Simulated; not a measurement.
# [Mn(bpy)2]2+ (C₂₀H₁₆MnN₄ (+2)): charged states by level of theory, part 2 of 4

What does removing or adding an electron cost or gain for [Mn(bpy)2]2+ (C₂₀H₁₆MnN₄ (+2))? Each charged state is run at several levels.

Gaussian basis; as each input shows. The steps go on from the part before.

## 9. Relaxing the charge +3 quintet

Contents of in.yaml:

```yaml
crystal:
  periodic: [false, false, false]
  atoms:
    - {symbol: Mn, position_ang: [0.000719, 0.001760, -0.001011]}
    - {symbol: N, position_ang: [0.553590, 0.003960, 2.029550]}
    - {symbol: C, position_ang: [-0.291167, 0.006671, 3.077461]}
    - {symbol: C, position_ang: [0.154407, 0.010431, 4.396499]}
    - {symbol: C, position_ang: [1.531284, 0.011869, 4.630416]}
    - {symbol: C, position_ang: [2.410160, 0.008855, 3.545507]}
    - {symbol: C, position_ang: [1.897305, 0.004757, 2.243525]}
    - {symbol: C, position_ang: [2.752020, 0.000859, 1.031101]}
    - {symbol: C, position_ang: [4.150625, -0.002255, 1.076652]}
    - {symbol: C, position_ang: [4.877151, -0.006406, -0.115654]}
    - {symbol: C, position_ang: [4.194178, -0.007577, -1.333871]}
    - {symbol: C, position_ang: [2.802111, -0.004203, -1.310337]}
    - {symbol: N, position_ang: [2.098960, -0.000159, -0.162589]}
    - {symbol: H, position_ang: [-1.362091, 0.005670, 2.847530]}
    - {symbol: H, position_ang: [-0.565863, 0.012456, 5.217756]}
    - {symbol: H, position_ang: [1.922206, 0.015253, 5.651517]}
    - {symbol: H, position_ang: [3.486449, 0.009959, 3.722271]}
    - {symbol: H, position_ang: [4.678738, -0.001789, 2.030980]}
    - {symbol: H, position_ang: [5.970239, -0.008909, -0.090560]}
    - {symbol: H, position_ang: [4.725661, -0.010972, -2.288213]}
    - {symbol: H, position_ang: [2.225730, -0.004768, -2.241752]}
    - {symbol: N, position_ang: [-1.329269, 1.340615, -0.932450]}
    - {symbol: C, position_ang: [-1.262230, 2.683962, -0.880519]}
    - {symbol: C, position_ang: [-2.184038, 3.503722, -1.526046]}
    - {symbol: C, position_ang: [-3.213112, 2.899776, -2.251819]}
    - {symbol: C, position_ang: [-3.285353, 1.506536, -2.307665]}
    - {symbol: C, position_ang: [-2.326785, 0.739552, -1.636069]}
    - {symbol: C, position_ang: [-2.322711, -0.743806, -1.638286]}
    - {symbol: C, position_ang: [-3.277122, -1.514078, -2.312043]}
    - {symbol: C, position_ang: [-3.196755, -2.907057, -2.260876]}
    - {symbol: C, position_ang: [-2.163978, -3.507459, -1.537413]}
    - {symbol: C, position_ang: [-1.246769, -2.684524, -0.889389]}
    - {symbol: N, position_ang: [-1.321729, -1.341441, -0.936728]}
    - {symbol: H, position_ang: [-0.439195, 3.114530, -0.300046]}
    - {symbol: H, position_ang: [-2.092566, 4.590112, -1.458010]}
    - {symbol: H, position_ang: [-3.957487, 3.507792, -2.773093]}
    - {symbol: H, position_ang: [-4.086744, 1.029457, -2.873190]}
    - {symbol: H, position_ang: [-4.081582, -1.039788, -2.875545]}
    - {symbol: H, position_ang: [-3.937741, -3.517639, -2.783968]}
    - {symbol: H, position_ang: [-2.066202, -4.593521, -1.473010]}
    - {symbol: H, position_ang: [-0.421054, -3.112201, -0.310572]}
basis:
  gaussian: {orbitals: def2-SVP, fitting: {mean_field: def2-universal-jkfit}}
total_charge: 3
magnetization: {spin_polarized: true, initial_magnetization: 4}
hamiltonian: {xc: r2scan, dispersion: d4}
scf: {lower_state_search: "off"}
output: {orbitals: {seedname: orbitals}}
relax: {f_tol: 0.03, max_steps: 70}
```

Launch:

```sh
$ dft run in.yaml --threads 2 --pin off --events-out ev --progress --plain --max-ram 22528MiB --backend cuda --devices 0, --max-vram 18GiB
```

What it wrote:

```text
Functional definition: r2SCAN
  name "r2SCAN"
  cite "Furness, Kaplan, Ning, Perdew & Sun, J. Phys. Chem. Lett. 11, 8208 (2020) doi:10.1021/acs.jpclett.0c02405"
  cite "Furness, Kaplan, Ning, Perdew & Sun, J. Phys. Chem. Lett. 11, 9248 (2020) doi:10.1021/acs.jpclett.0c03077"
  parent r2scan
  parameter k0 = 0.174
  parameter k1 = 0.065
  parameter a1 = 4.9479
  exchange = r2scan_x(k0 = k0, k1 = k1, a1 = a1)
  correlation = r2scan_c
these checks for a lower state are left out or cut short: stability, starts, cluster_reference, orbital_swaps, neighbouring_geometries, increment
2360 factors; integrals over basis functions are off by at most 2.2e-1 eV
mean field evaluation 1: about -58159.1706 eV, gradient 1.0e2 eV
mean field evaluation 2: about -57527.6100 eV, gradient 3.0e2 eV
mean field evaluation 4: about -57999.6379 eV, gradient 1.4e2 eV
mean field evaluation 8: about -58214.0540 eV, gradient 2.4e1 eV
mean field evaluation 16: about -58217.4096 eV, gradient 1.8e0 eV
mean field evaluation 32: about -58217.5929 eV, gradient 3.5e-5 eV
mean field -58217.59294601 eV, -2139.4570794640 hartree, gradient 3.5e-6 eV, S^2 6.825260; 0 other end points of the search recorded, 0 dependent functions left out
the calculation of the forces begins
reference -58217.59297100 eV, -2139.4570803823 hartree; 95, 91 occupied and 352, 356 virtual orbitals, 2360 factors
relax step   1: F+E_penalty+E_count = -58218.06749903 eV  Δ(F+E_penalty+E_count) = +0.000e0 eV  max|allowed force component| = 6.728e-1 eV/Å  Δτ_max = 0.0000 Å  (134 SCF iters, accepted)
these checks for a lower state are left out or cut short: stability, starts, cluster_reference, orbital_swaps, neighbouring_geometries, increment
2360 factors; integrals over basis functions are off by at most 2.2e-1 eV
mean field -58217.65059888 eV, -2139.4591981678 hartree, gradient 3.1e-6 eV, S^2 6.748872; 0 other end points of the search recorded, 0 dependent functions left out
the calculation of the forces begins
reference -58217.65062400 eV, -2139.4591990910 hartree; 95, 91 occupied and 352, 356 virtual orbitals, 2360 factors
relax step   2: F+E_penalty+E_count = -58218.12510405 eV  Δ(F+E_penalty+E_count) = -5.761e-2 eV  max|allowed force component| = 3.668e-1 eV/Å  Δτ_max = 0.1019 Å  (36 SCF iters, accepted)
these checks for a lower state are left out or cut short: stability, starts, cluster_reference, orbital_swaps, neighbouring_geometries, increment
2360 factors; integrals over basis functions are off by at most 2.2e-1 eV
mean field -58217.68775423 eV, -2139.4605636017 hartree, gradient 2.5e-6 eV, S^2 6.669856; 0 other end points of the search recorded, 0 dependent functions left out
the calculation of the forces begins
reference -58217.68777950 eV, -2139.4605645307 hartree; 95, 91 occupied and 352, 356 virtual orbitals, 2360 factors
relax step   3: F+E_penalty+E_count = -58218.16329645 eV  Δ(F+E_penalty+E_count) = -3.819e-2 eV  max|allowed force component| = 1.722e-1 eV/Å  Δτ_max = 0.0843 Å  (34 SCF iters, accepted)
these checks for a lower state are left out or cut short: stability, starts, cluster_reference, orbital_swaps, neighbouring_geometries, increment
2360 factors; integrals over basis functions are off by at most 2.2e-1 eV
mean field evaluation 64: about -58217.7794 eV, gradient 2.4e-6 eV
mean field -58217.77941410 eV, -2139.4639320399 hartree, gradient 2.4e-6 eV, S^2 6.357351; 0 other end points of the search recorded, 0 dependent functions left out
the calculation of the forces begins
reference -58217.77943985 eV, -2139.4639329863 hartree; 95, 91 occupied and 352, 356 virtual orbitals, 2360 factors
relax step   4: F+E_penalty+E_count = -58218.26040009 eV  Δ(F+E_penalty+E_count) = -9.710e-2 eV  max|allowed force component| = 4.212e-1 eV/Å  Δτ_max = 0.1950 Å  (44 SCF iters, accepted)
these checks for a lower state are left out or cut short: stability, starts, cluster_reference, orbital_swaps, neighbouring_geometries, increment
2360 factors; integrals over basis functions are off by at most 2.2e-1 eV
mean field -58217.92498883 eV, -2139.4692818127 hartree, gradient 2.5e-6 eV, S^2 6.135467; 0 other end points of the search recorded, 0 dependent functions left out
the calculation of the forces begins
reference -58217.92501484 eV, -2139.4692827685 hartree; 95, 91 occupied and 352, 356 virtual orbitals, 2360 factors
relax step   5: F+E_penalty+E_count = -58218.41303843 eV  Δ(F+E_penalty+E_count) = -1.526e-1 eV  max|allowed force component| = 5.963e-1 eV/Å  Δτ_max = 0.1950 Å  (47 SCF iters, accepted)
these checks for a lower state are left out or cut short: stability, starts, cluster_reference, orbital_swaps, neighbouring_geometries, increment
2360 factors; integrals over basis functions are off by at most 2.2e-1 eV
mean field -58218.07052781 eV, -2139.4746302713 hartree, gradient 4.6e-6 eV, S^2 6.087300; 0 other end points of the search recorded, 0 dependent functions left out
the calculation of the forces begins
reference -58218.07055382 eV, -2139.4746312273 hartree; 95, 91 occupied and 352, 356 virtual orbitals, 2360 factors
relax step   6: F+E_penalty+E_count = -58218.56567152 eV  Δ(F+E_penalty+E_count) = -1.526e-1 eV  max|allowed force component| = 3.222e-1 eV/Å  Δτ_max = 0.1943 Å  (34 SCF iters, accepted)
these checks for a lower state are left out or cut short: stability, starts, cluster_reference, orbital_swaps, neighbouring_geometries, increment
2360 factors; integrals over basis functions are off by at most 2.2e-1 eV
mean field -58218.13274080 eV, -2139.4769165567 hartree, gradient 8.4e-6 eV, S^2 6.083941; 0 other end points of the search recorded, 0 dependent functions left out
the calculation of the forces begins
reference -58218.13276710 eV, -2139.4769175232 hartree; 95, 91 occupied and 352, 356 virtual orbitals, 2360 factors
relax step   7: F+E_penalty+E_count = -58218.62918485 eV  Δ(F+E_penalty+E_count) = -6.351e-2 eV  max|allowed force component| = 2.542e-1 eV/Å  Δτ_max = 0.1901 Å  (28 SCF iters, accepted)
these checks for a lower state are left out or cut short: stability, starts, cluster_reference, orbital_swaps, neighbouring_geometries, increment
2360 factors; integrals over basis functions are off by at most 2.2e-1 eV
mean field evaluation 96: about -58218.1749 eV, gradient 2.7e-1 eV
mean field -58218.17589419 eV, -2139.4785024144 hartree, gradient 5.5e-6 eV, S^2 6.078698; 0 other end points of the search recorded, 0 dependent functions left out
the calculation of the forces begins
reference -58218.17592064 eV, -2139.4785033867 hartree; 95, 91 occupied and 352, 356 virtual orbitals, 2360 factors
relax step   8: F+E_penalty+E_count = -58218.67434372 eV  Δ(F+E_penalty+E_count) = -4.516e-2 eV  max|allowed force component| = 2.251e-1 eV/Å  Δτ_max = 0.1911 Å  (27 SCF iters, accepted)
these checks for a lower state are left out or cut short: stability, starts, cluster_reference, orbital_swaps, neighbouring_geometries, increment
2360 factors; integrals over basis functions are off by at most 2.2e-1 eV
mean field -58218.21454769 eV, -2139.4799229043 hartree, gradient 6.1e-6 eV, S^2 6.074945; 0 other end points of the search recorded, 0 dependent functions left out
the calculation of the forces begins
reference -58218.21457431 eV, -2139.4799238828 hartree; 95, 91 occupied and 352, 356 virtual orbitals, 2360 factors
relax step   9: F+E_penalty+E_count = -58218.71465563 eV  Δ(F+E_penalty+E_count) = -4.031e-2 eV  max|allowed force component| = 1.351e-1 eV/Å  Δτ_max = 0.1938 Å  (26 SCF iters, accepted)
these checks for a lower state are left out or cut short: stability, starts, cluster_reference, orbital_swaps, neighbouring_geometries, increment
2360 factors; integrals over basis functions are off by at most 2.2e-1 eV
mean field -58218.24985217 eV, -2139.4812203202 hartree, gradient 8.7e-6 eV, S^2 6.076872; 0 other end points of the search recorded, 0 dependent functions left out
the calculation of the forces begins
reference -58218.24987910 eV, -2139.4812213100 hartree; 95, 91 occupied and 352, 356 virtual orbitals, 2360 factors
relax step  10: F+E_penalty+E_count = -58218.74938051 eV  Δ(F+E_penalty+E_count) = -3.472e-2 eV  max|allowed force component| = 1.145e-1 eV/Å  Δτ_max = 0.1952 Å  (25 SCF iters, accepted)
these checks for a lower state are left out or cut short: stability, starts, cluster_reference, orbital_swaps, neighbouring_geometries, increment
2360 factors; integrals over basis functions are off by at most 2.2e-1 eV
mean field -58218.27094158 eV, -2139.4819953417 hartree, gradient 9.3e-6 eV, S^2 6.074653; 0 other end points of the search recorded, 0 dependent functions left out
the calculation of the forces begins
reference -58218.27096870 eV, -2139.4819963383 hartree; 95, 91 occupied and 352, 356 virtual orbitals, 2360 factors
relax step  11: F+E_penalty+E_count = -58218.77169639 eV  Δ(F+E_penalty+E_count) = -2.232e-2 eV  max|allowed force component| = 1.081e-1 eV/Å  Δτ_max = 0.1948 Å  (25 SCF iters, accepted)
these checks for a lower state are left out or cut short: stability, starts, cluster_reference, orbital_swaps, neighbouring_geometries, increment
2360 factors; integrals over basis functions are off by at most 2.2e-1 eV
mean field evaluation 128: about -58218.2772 eV, gradient 8.8e-6 eV
mean field -58218.27720054 eV, -2139.4822253541 hartree, gradient 8.8e-6 eV, S^2 6.073839; 0 other end points of the search recorded, 0 dependent functions left out
the calculation of the forces begins
reference -58218.27722784 eV, -2139.4822263575 hartree; 95, 91 occupied and 352, 356 virtual orbitals, 2360 factors
relax step  12: F+E_penalty+E_count = -58218.77853257 eV  Δ(F+E_penalty+E_count) = -6.836e-3 eV  max|allowed force component| = 1.380e-1 eV/Å  Δτ_max = 0.1947 Å  (25 SCF iters, accepted)
these checks for a lower state are left out or cut short: stability, starts, cluster_reference, orbital_swaps, neighbouring_geometries, increment
2360 factors; integrals over basis functions are off by at most 2.2e-1 eV
mean field -58218.28218312 eV, -2139.4824084608 hartree, gradient 2.8e-6 eV, S^2 6.074936; 0 other end points of the search recorded, 0 dependent functions left out
the calculation of the forces begins
reference -58218.28221047 eV, -2139.4824094656 hartree; 95, 91 occupied and 352, 356 virtual orbitals, 2360 factors
relax step  13: F+E_penalty+E_count = -58218.78327749 eV  Δ(F+E_penalty+E_count) = -4.745e-3 eV  max|allowed force component| = 9.073e-2 eV/Å  Δτ_max = 0.0227 Å  (25 SCF iters, accepted)
these checks for a lower state are left out or cut short: stability, starts, cluster_reference, orbital_swaps, neighbouring_geometries, increment
2360 factors; integrals over basis functions are off by at most 2.2e-1 eV
mean field -58218.28355864 eV, -2139.4824590103 hartree, gradient 4.3e-6 eV, S^2 6.075001; 0 other end points of the search recorded, 0 dependent functions left out
the calculation of the forces begins
reference -58218.28358598 eV, -2139.4824600147 hartree; 95, 91 occupied and 352, 356 virtual orbitals, 2360 factors
relax step  14: F+E_penalty+E_count = -58218.78489199 eV  Δ(F+E_penalty+E_count) = -1.615e-3 eV  max|allowed force component| = 4.641e-2 eV/Å  Δτ_max = 0.0069 Å  (21 SCF iters, accepted)
these checks for a lower state are left out or cut short: stability, starts, cluster_reference, orbital_swaps, neighbouring_geometries, increment
2360 factors; integrals over basis functions are off by at most 2.2e-1 eV
mean field -58218.28387393 eV, -2139.4824705970 hartree, gradient 4.8e-6 eV, S^2 6.074811; 0 other end points of the search recorded, 0 dependent functions left out
the calculation of the forces begins
reference -58218.28390126 eV, -2139.4824716012 hartree; 95, 91 occupied and 352, 356 virtual orbitals, 2360 factors
relax step  15: F+E_penalty+E_count = -58218.78541763 eV  Δ(F+E_penalty+E_count) = -5.256e-4 eV  max|allowed force component| = 1.002e-2 eV/Å  Δτ_max = 0.0072 Å  (20 SCF iters, accepted)
Total energy: -58218.78544495 eV, -2139.5009029920 hartree
Atom 0 at    -0.000120     0.000221     0.000165 Å, force     0.000385    -0.000642    -0.000614 eV/Å
Atom 1 at     0.530892     0.510536     1.843037 Å, force     0.005048    -0.004224     0.003367 eV/Å
Atom 2 at    -0.324046     0.927783     2.805544 Å, force     0.000416     0.001426    -0.000528 eV/Å
Atom 3 at     0.099665     1.134146     4.114919 Å, force     0.001857    -0.000580     0.000796 eV/Å
Atom 4 at     1.442601     0.902128     4.432712 Å, force    -0.001697     0.001272    -0.000477 eV/Å
Atom 5 at     2.320718     0.453805     3.438870 Å, force     0.001359    -0.000180     0.000710 eV/Å
Atom 6 at     1.845955     0.254084     2.142881 Å, force    -0.010016     0.002617    -0.000169 eV/Å
Atom 7 at     2.640240    -0.247381     1.015546 Å, force    -0.003392    -0.002746    -0.008851 eV/Å
Atom 8 at     4.020724    -0.444882     1.025793 Å, force     0.001334     0.000489     0.000899 eV/Å
Atom 9 at     4.661168    -0.892878    -0.135666 Å, force    -0.001110    -0.001170    -0.000134 eV/Å
Atom 10 at     3.909661    -1.126853    -1.292712 Å, force     0.001541     0.000071     0.001720 eV/Å
Atom 11 at     2.533728    -0.922984    -1.250234 Å, force    -0.002049    -0.001652    -0.000014 eV/Å
Atom 12 at     1.915021    -0.506041    -0.121200 Å, force     0.005081     0.004766     0.005910 eV/Å
Atom 13 at    -1.367291     1.092255     2.516630 Å, force     0.000945     0.000116    -0.001208 eV/Å
Atom 14 at    -0.617911     1.469818     4.868895 Å, force    -0.000710     0.000159    -0.000357 eV/Å
Atom 15 at     1.805409     1.058712     5.453668 Å, force     0.000864     0.001073    -0.000593 eV/Å
Atom 16 at     3.364972     0.246165     3.683905 Å, force     0.000232     0.000219    -0.000298 eV/Å
Atom 17 at     4.602987    -0.235662     1.926243 Å, force     0.000406    -0.000150     0.000075 eV/Å
Atom 18 at     5.744924    -1.047704    -0.138102 Å, force    -0.000319    -0.000930     0.000841 eV/Å
Atom 19 at     4.378167    -1.462325    -2.222237 Å, force    -0.000683    -0.000101    -0.000838 eV/Å
Atom 20 at     1.910140    -1.089266    -2.134698 Å, force    -0.000847    -0.000844    -0.000663 eV/Å
Atom 21 at    -1.517325     1.199306    -0.445801 Å, force    -0.002410    -0.000348    -0.006938 eV/Å
Atom 22 at    -1.641112     2.478559    -0.021991 Å, force    -0.000832    -0.000651     0.001131 eV/Å
Atom 23 at    -2.659957     3.303795    -0.488387 Å, force    -0.001262    -0.000450    -0.001581 eV/Å
Atom 24 at    -3.572024     2.788946    -1.416484 Å, force     0.000619     0.000600     0.001994 eV/Å
Atom 25 at    -3.431015     1.470731    -1.866185 Å, force    -0.001121    -0.000236    -0.001026 eV/Å
Atom 26 at    -2.388240     0.685878    -1.374756 Å, force     0.005187     0.005668     0.006867 eV/Å
Atom 27 at    -2.097722    -0.693022    -1.783996 Å, force     0.008073    -0.005198     0.002358 eV/Å
Atom 28 at    -2.909844    -1.480795    -2.599295 Å, force    -0.001599    -0.000076    -0.000548 eV/Å
Atom 29 at    -2.531414    -2.798853    -2.881025 Å, force     0.001490     0.000511    -0.000385 eV/Å
Atom 30 at    -1.349646    -3.310545    -2.333431 Å, force    -0.001885     0.000534    -0.001226 eV/Å
Atom 31 at    -0.569090    -2.482329    -1.532590 Å, force     0.002339     0.001205    -0.000383 eV/Å
Atom 32 at    -0.928836    -1.203288    -1.275687 Å, force    -0.008925     0.001703    -0.000540 eV/Å
Atom 33 at    -0.903671     2.844160     0.700084 Å, force    -0.000117    -0.001411     0.000110 eV/Å
Atom 34 at    -2.730069     4.333500    -0.126636 Å, force     0.000546     0.000099     0.000583 eV/Å
Atom 35 at    -4.385593     3.413699    -1.798960 Å, force    -0.000919    -0.000969     0.000654 eV/Å
Atom 36 at    -4.123544     1.068697    -2.609418 Å, force    -0.000146    -0.000377     0.000173 eV/Å
Atom 37 at    -3.843454    -1.081090    -3.002063 Å, force    -0.000223    -0.000160    -0.000344 eV/Å
Atom 38 at    -3.164164    -3.425867    -3.517409 Å, force     0.000353     0.000875    -0.000897 eV/Å
Atom 39 at    -1.030693    -4.339998    -2.519310 Å, force     0.000915    -0.000299     0.000514 eV/Å
Atom 40 at     0.359799    -2.845158    -1.080578 Å, force     0.001274    -0.000008    -0.000089 eV/Å
Dipole moment:     0.000023    -0.000061    -0.000030 e Å
Checks for a lower state left out: stability, starts, cluster_reference, orbital_swaps, neighbouring_geometries, increment
```

Wall time 1.8 min (1 × H100 (card shared with other runs) with 2 threads of AMD EPYC 7R13, shared host).

Relaxation path:

| step | energy from step 1 (eV) | largest force component (eV/Å) |
| --- | --- | --- |
| 1 | 0.0000 | 0.6728 |
| 2 | -0.0576 | 0.3668 |
| 3 | -0.0958 | 0.1722 |
| 4 | -0.1929 | 0.4212 |
| 5 | -0.3455 | 0.5963 |
| 6 | -0.4982 | 0.3222 |
| 7 | -0.5617 | 0.2542 |
| 8 | -0.6068 | 0.2251 |
| 9 | -0.6472 | 0.1351 |
| 10 | -0.6819 | 0.1145 |
| 11 | -0.7042 | 0.1081 |
| 12 | -0.7110 | 0.1380 |
| 13 | -0.7158 | 0.0907 |
| 14 | -0.7174 | 0.0464 |
| 15 | -0.7179 | 0.0100 |

Close pairs (by a distance rule), those that changed most:

| bond | before (Å) | after (Å) | change (Å) |
| --- | --- | --- | --- |
| Mn1–N22 | 2.105 | 1.985 | -0.120 |
| Mn1–N2 | 2.104 | 1.985 | -0.120 |
| Mn1–N13 | 2.104 | 1.985 | -0.120 |
| Mn1–N33 | 2.104 | 1.985 | -0.120 |
| C7–C8 | 1.483 | 1.467 | -0.016 |
| C27–C28 | 1.483 | 1.467 | -0.016 |
| C28–N33 | 1.361 | 1.373 | +0.012 |
| N2–C7 | 1.361 | 1.373 | +0.012 |

(Continued in part 3 of 4.)
